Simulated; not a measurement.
# C₃H₆FIn: reading failed and doubtful runs

3 inputs were typed for C₃H₆FIn. Each is run as it stands; the log then has to tell whether the result can be used.

Method: the settings change from run to run; program: unnamed code, Gaussian basis.

1 further run of the same task is left out (for a known fault of the program). Runs told in other sessions of the task aren't counted.

## Step 1: The molecule

The geometry comes from an earlier relaxation with PBE0-D4 in a triple-zeta def2 set; it is a stationary point, not always the lowest conformer. In takes a core potential in def2 sets; no spin-orbit term is included.

SMILES `C=C(F)[CH2][InH2]`, 11 atoms, charge 0, spin multiplicity 1.

Atoms are counted from 1 here; the program's logs count them from 0.

Bond lengths: C1–C2 1.324 Å, C1–H6 1.081 Å, C1–H7 1.080 Å, C2–F3 1.362 Å, C2–C4 1.465 Å, C4–In5 2.190 Å, C4–H8 1.093 Å, C4–H9 1.091 Å, In5–H10 1.723 Å, In5–H11 1.726 Å. Angles: C2–C1–H6 120.9°, C2–C1–H7 119.9°, H6–C1–H7 119.2°, C1–C2–F3 118.2°, C1–C2–C4 130.6°, F3–C2–C4 111.2°, C2–C4–In5 108.8°, C2–C4–H8 111.0°, C2–C4–H9 110.9°, In5–C4–H8 107.1°, In5–C4–H9 110.2°, H8–C4–H9 108.8°, C4–In5–H10 117.9°, C4–In5–H11 118.8°, H10–In5–H11 123.4°.

As a file:

```mol
C3H6FIn
  3D, bonds by distance, orders not assigned

 11 10  0  0  0  0  0  0  0  0999 V2000
    0.3428    1.7109    1.0217 C   0  0
    0.3338    0.4093    0.7791 C   0  0
    1.4800   -0.2927    0.9964 F   0  0
   -0.7220   -0.4538    0.2441 C   0  0
   -0.0179   -1.3515   -1.6250 In  0  0
    1.2404    2.2052    1.3668 H   0  0
   -0.5554    2.2932    0.8746 H   0  0
   -0.9427   -1.2746    0.9312 H   0  0
   -1.6366    0.1138    0.0689 H   0  0
    0.8445   -0.3462   -2.7273 H   0  0
   -0.3669   -3.0137   -1.9306 H   0  0
  1  2  8  0
  2  3  8  0
  2  4  8  0
  4  5  8  0
  1  6  8  0
  1  7  8  0
  4  8  8  0
  4  9  8  0
  5 10  8  0
  5 11  8  0
M  END
```

## Step 2: Attempt 1

Contents of in.yaml:

```yaml
crystal:
  periodic: [false, false, false]
  atoms:
    - {symbol: C, position_ang: [0.342771, 1.710885, 1.021695]}
    - {symbol: C, position_ang: [0.333765, 0.409337, 0.779098]}
    - {symbol: F, position_ang: [1.479965, -0.292664, 0.996386]}
    - {symbol: C, position_ang: [-0.721953, -0.453795, 0.244129]}
    - {symbol: In, position_ang: [-0.017880, -1.351481, -1.624961]}
    - {symbol: H, position_ang: [1.240439, 2.205154, 1.366822]}
    - {symbol: H, position_ang: [-0.555378, 2.293233, 0.874634]}
    - {symbol: H, position_ang: [-0.942673, -1.274605, 0.931185]}
    - {symbol: H, position_ang: [-1.636622, 0.113831, 0.068884]}
    - {symbol: H, position_ang: [0.844470, -0.346157, -2.727289]}
    - {symbol: H, position_ang: [-0.366894, -3.013748, -1.930585]}
basis:
  gaussian: {orbitals: def2-SVPD}
total_charge: -3
magnetization: {spin_polarized: true, initial_magnetization: 1}
hamiltonian: {xc: {name: CAM-B3LYP}}
output: {forces: true}
```

On the command line:

```sh
dft run in.yaml --threads 4 --pin off --events-out ev --progress --plain --max-ram 10444MiB
```

Standard output (excerpt; [...] marks lines left out):

```text
Functional definition: CAM-B3LYP
  name "CAM-B3LYP"
  cite "Yanai, Tew & Handy, Chem. Phys. Lett. 393, 51 (2004) doi:10.1016/j.cplett.2004.06.011"
  cite "Iikura, Tsuneda, Yanai & Hirao, J. Chem. Phys. 115, 3540 (2001) doi:10.1063/1.1383587"
  cite "Becke, Phys. Rev. A 38, 3098 (1988) doi:10.1103/PhysRevA.38.3098"
  cite "Lee, Yang & Parr, Phys. Rev. B 37, 785 (1988) doi:10.1103/PhysRevB.37.785"
  cite "Vosko, Wilk & Nusair, Can. J. Phys. 58, 1200 (1980) doi:10.1139/p80-159"
[...]
  # Exact exchange under (alpha + beta erf(omega r))/r, Becke's under what is left of 1/r.
[...]
1460 factors; their error is unknown
595 factors; integrals over basis functions are off by at most 2.1e-5 eV
[...]
a density is far from that of the atoms, so the factors are made again for it
1782 factors; integrals over basis functions are off by at most 9.2e-4 eV
598 factors; integrals over basis functions are off by at most 1.5e-5 eV
[...]
mean field -11079.35037017 eV, -407.1586162504 hartree, gradient 1.5e-7 eV, S^2 0.919739; 0 other end points of the search recorded, 0 dependent functions left out
[...]
reference -11079.35048400 eV, -407.1586204336 hartree; 29, 28 occupied and 134, 135 virtual orbitals, 1782 factors
Total energy: -11079.35048400 eV, -407.1586204336 hartree
Atom 0 at     0.342771     1.710885     1.021695 Å, force     0.094770     0.668983     0.636971 eV/Å
Atom 1 at     0.333765     0.409337     0.779098 Å, force    -0.377374    -1.089928    -0.607535 eV/Å
Atom 2 at     1.479965    -0.292664     0.996386 Å, force     0.280234     0.142590     0.412579 eV/Å
Atom 3 at    -0.721953    -0.453795     0.244129 Å, force     0.228612     0.555193     0.104223 eV/Å
Atom 4 at    -0.017880    -1.351481    -1.624961 Å, force    -0.151073    -0.552772    -0.721069 eV/Å
Atom 5 at     1.240439     2.205154     1.366822 Å, force     0.265154     0.176421    -0.037510 eV/Å
Atom 6 at    -0.555378     2.293233     0.874634 Å, force    -0.285973     0.193403    -0.051424 eV/Å
Atom 7 at    -0.942673    -1.274605     0.931185 Å, force     0.062918    -0.290398     0.163414 eV/Å
Atom 8 at    -1.636622     0.113831     0.068884 Å, force    -0.136207     0.141468    -0.035306 eV/Å
Atom 9 at     0.844470    -0.346157    -2.727289 Å, force    -0.054924    -0.134872     0.125663 eV/Å
Atom 10 at    -0.366894    -3.013748    -1.930585 Å, force     0.073863     0.189913     0.009993 eV/Å
Dipole moment:     0.189850     0.705765     2.079304 e Å
```

Run time: 34 s. Hardware: 4 threads of Arm Neoverse V2, shared host; peak memory 1 GiB.

Diagnosis: The run converged, but a converged run isn't a right one. The charge is far from anything that the molecule holds. The typed spin has to follow the charge. It asks for charge -3; the species has 0. Its energy belongs to another ion. To mend it, type the charge that the molecule really has.

## Step 3: Attempt 2

Contents of in.yaml:

```yaml
crystal:
  periodic: [false, false, false]
  atoms:
    - {symbol: C, position_ang: [0.452232, 1.524821, 0.950538]}
    - {symbol: C, position_ang: [0.415649, 0.314696, 0.502098]}
    - {symbol: F, position_ang: [1.420509, -0.145431, 0.959779]}
    - {symbol: C, position_ang: [-0.732304, -0.621236, 0.327880]}
    - {symbol: In, position_ang: [-0.008548, -1.315808, -1.834428]}
    - {symbol: H, position_ang: [1.350106, 2.014275, 1.404988]}
    - {symbol: H, position_ang: [-0.835108, 2.352942, 1.000270]}
    - {symbol: H, position_ang: [-0.540842, -1.255620, 0.793113]}
    - {symbol: H, position_ang: [-1.598087, 0.064444, -0.104821]}
    - {symbol: H, position_ang: [0.695844, -0.501549, -2.658552]}
    - {symbol: H, position_ang: [-0.498616, -3.084180, -1.905723]}
basis:
  gaussian: {orbitals: def2-SVP}
hamiltonian: {xc: {name: wB97X}}
relax: {f_tol: 0.0001, max_steps: 3}
output: {forces: true}
```

Same command.

Standard output:

```text
Functional definition: wB97X
  name "wB97X"
  cite "Chai & Head-Gordon, J. Chem. Phys. 128, 084106 (2008) doi:10.1063/1.2834918"
  cite "Becke, J. Chem. Phys. 107, 8554 (1997) doi:10.1063/1.475007"
  parameter omega = 0.3/bohr
  parameter cx = 0.157706
  parameter cx1 = 0.726479
  parameter cx2 = 1.04760
  parameter cx3 = -5.70635
  parameter cx4 = 13.2794
  parameter css1 = -4.33879
  parameter css2 = 18.2308
  parameter css3 = -31.7430
  parameter css4 = 17.2901
  parameter cos1 = 2.37031
  parameter cos2 = -11.3995
  parameter cos3 = 6.58405
  parameter cos4 = -3.78132
  # The coefficients of nought are those of the uniform gas.
  exchange = spin_sum(e_x_unif_sr(omega)*poly(b97_u_x, 1 - cx, cx1, cx2, cx3, cx4)) + cx*exact_x_sr(omega)
      + exact_x_lr(omega)
  correlation = spin_sum(e_c_pw_same_spin*poly(b97_u_same, 1, css1, css2, css3, css4))
      + integral(e_c_pw_opposite_spin*poly(b97_u_opposite, 1, cos1, cos2, cos3, cos4))
1332 factors; integrals over basis functions are off by at most 2.6e-4 eV
394 factors; integrals over basis functions are off by at most 5.9e-7 eV
mean field evaluation 1: about -11078.7435 eV, gradient 4.4e1 eV
mean field evaluation 2: about -11080.8202 eV, gradient 3.6e1 eV
mean field evaluation 4: about -11084.1236 eV, gradient 1.3e0 eV
mean field evaluation 8: about -11084.1364 eV, gradient 3.0e-2 eV
mean field evaluation 16: about -11084.1364 eV, gradient 5.4e-5 eV
mean field -11084.13642881 eV, -407.3345006611 hartree, gradient 5.4e-5 eV, S^2 0.000000; 0 other end points of the search recorded, 0 dependent functions left out
the calculation of the forces begins
reference -11084.13638659 eV, -407.3344991097 hartree; 27, 27 occupied and 85, 85 virtual orbitals, 1332 factors
relax step   1: F+E_penalty+E_count = -11084.13642881 eV  Δ(F+E_penalty+E_count) = +0.000e0 eV  max|allowed force component| = 2.140e1 eV/Å  Δτ_max = 0.0000 Å  (31 SCF iters, accepted)
these checks for a lower state are left out or cut short: starts, cluster_reference, orbital_swaps, neighbouring_geometries, increment
1332 factors; integrals over basis functions are off by at most 6.5e-4 eV
394 factors; integrals over basis functions are off by at most 5.3e-7 eV
mean field -11091.88028372 eV, -407.6190820804 hartree, gradient 1.3e-5 eV, S^2 0.000000; 0 other end points of the search recorded, 0 dependent functions left out
the calculation of the forces begins
reference -11091.88024213 eV, -407.6190805518 hartree; 27, 27 occupied and 85, 85 virtual orbitals, 1332 factors
relax step   2: F+E_penalty+E_count = -11091.88028372 eV  Δ(F+E_penalty+E_count) = -7.744e0 eV  max|allowed force component| = 3.620e0 eV/Å  Δτ_max = 0.1949 Å  (38 SCF iters, accepted)
these checks for a lower state are left out or cut short: starts, cluster_reference, orbital_swaps, neighbouring_geometries, increment
1332 factors; integrals over basis functions are off by at most 8.4e-4 eV
394 factors; integrals over basis functions are off by at most 5.5e-7 eV
mean field evaluation 32: about -11092.8902 eV, gradient 2.0e-5 eV
mean field -11092.89021144 eV, -407.6561962393 hartree, gradient 2.0e-5 eV, S^2 0.000000; 0 other end points of the search recorded, 0 dependent functions left out
the calculation of the forces begins
reference -11092.89016994 eV, -407.6561947144 hartree; 27, 27 occupied and 85, 85 virtual orbitals, 1332 factors
relax step   3: F+E_penalty+E_count = -11092.89021144 eV  Δ(F+E_penalty+E_count) = -1.010e0 eV  max|allowed force component| = 1.279e0 eV/Å  Δτ_max = 0.1947 Å  (38 SCF iters, accepted)
Error: geometry relaxation did not converge after 3 steps: max|allowed force component| = 1.28e0 eV/Å (threshold 1.0e-4). Raise `relax.max_steps` over both its present limit and 3, loosen `relax.f_tol`, or start from a geometry closer to equilibrium. Where this run's directory can be resumed (`checkpoint.write`), a resume goes on for up to `relax.max_steps` more
```

It took 12 s on 4 threads of Arm Neoverse V2, shared host; peak memory 0.39 GiB.

Diagnosis: The run did not converge. The relaxation is allowed too few steps for its threshold. The start was also shaken off the relaxed geometry, so there is far to go. Fix: raise relax.max_steps.

## Step 4: Attempt 3

Contents of in.yaml:

```yaml
crystal:
  periodic: [false, false, false]
  atoms:
    - {symbol: C, position_ang: [0.342771, 1.710885, 1.021695]}
    - {symbol: C, position_ang: [0.333765, 0.409337, 0.779098]}
    - {symbol: F, position_ang: [1.479965, -0.292664, 0.996386]}
    - {symbol: C, position_ang: [-0.721953, -0.453795, 0.244129]}
    - {symbol: In, position_ang: [-0.017880, -1.351481, -1.624961]}
    - {symbol: H, position_ang: [1.240439, 2.205154, 1.366822]}
    - {symbol: H, position_ang: [-0.555378, 2.293233, 0.874634]}
    - {symbol: H, position_ang: [-0.942673, -1.274605, 0.931185]}
    - {symbol: H, position_ang: [-1.636622, 0.113831, 0.068884]}
    - {symbol: H, position_ang: [0.844470, -0.346157, -2.727289]}
    - {symbol: H, position_ang: [-0.366894, -3.013748, -1.930585]}
basis:
  gaussian: {orbitals: def2-SVP, final_grid: {core_spheres: 1, valence_spheres: 1, degree: 3}}
hamiltonian: {xc: {name: PBE}}
accuracy: high
output: {forces: true}
```

Same command.

Standard output (excerpt; [...] marks lines left out):

```text
Functional definition: PBE
  name "PBE"
  cite "Perdew, Burke & Ernzerhof, Phys. Rev. Lett. 77, 3865 (1996) doi:10.1103/PhysRevLett.77.3865"
  parent pbe
[...]
2778 factors; integrals over basis functions are off by at most 3.5e-9 eV
[...]
mean field -11099.29436138 eV, -407.8915444089 hartree, gradient 2.9e-8 eV, S^2 0.000000; 2 other end points of the search recorded, 0 dependent functions left out
[...]
reference -11099.29438005 eV, -407.8915450950 hartree; 27, 27 occupied and 85, 85 virtual orbitals, 2778 factors
Total energy: -11099.29438005 eV, -407.8915450950 hartree
Atom 0 at     0.342771     1.710885     1.021695 Å, force    12.264761   -35.139821    -8.896764 eV/Å
Atom 1 at     0.333765     0.409337     0.779098 Å, force     0.150473    10.840465     6.497154 eV/Å
Atom 2 at     1.479965    -0.292664     0.996386 Å, force   -18.809803    21.588114    -8.143191 eV/Å
Atom 3 at    -0.721953    -0.453795     0.244129 Å, force     7.507205    -5.503872   -12.255053 eV/Å
Atom 4 at    -0.017880    -1.351481    -1.624961 Å, force    -4.737064    13.732828    25.839307 eV/Å
Atom 5 at     1.240439     2.205154     1.366822 Å, force    -2.480021    -1.202199     1.015420 eV/Å
Atom 6 at    -0.555378     2.293233     0.874634 Å, force     2.054190    -3.051623     0.142425 eV/Å
Atom 7 at    -0.942673    -1.274605     0.931185 Å, force    -0.423669     3.083882    -3.049624 eV/Å
Atom 8 at    -1.636622     0.113831     0.068884 Å, force     2.988614    -2.909431     1.134978 eV/Å
Atom 9 at     0.844470    -0.346157    -2.727289 Å, force     1.689123    -0.115253    -0.864576 eV/Å
Atom 10 at    -0.366894    -3.013748    -1.930585 Å, force    -0.203809    -1.323091    -1.420074 eV/Å
Dipole moment:    -0.068267     0.065524     0.195971 e Å
```

Run time: 3.7 s. Hardware: 4 threads of Arm Neoverse V2, shared host; peak memory 0.35 GiB.

What is wrong: It ended without an error, which proves nothing about the input. The integration grid is far too coarse. Its energy carries the error of the grid. Cure: drop final_grid and take the default grid.

## Step 5: How the tries ended

```csv
attempt,level,ended,cause,time
1,CAM-B3LYP/def2-SVPD,converged,the charge is far from anything that the molecule holds,34 s
2,wB97X/def2-SVP,not converged,the relaxation is allowed too few steps for its threshold,12 s
3,PBE/def2-SVP,converged,the integration grid is far too coarse,3.7 s
```

**Reading.** 2 converged, 1 not converged. The dangerous case is the input that converges on a wrong geometry, charge, spin, basis or grid: often only a look at the input shows it.

A small anion of this charge may not be bound in the gas phase; the finite basis can hold electrons that would leave.
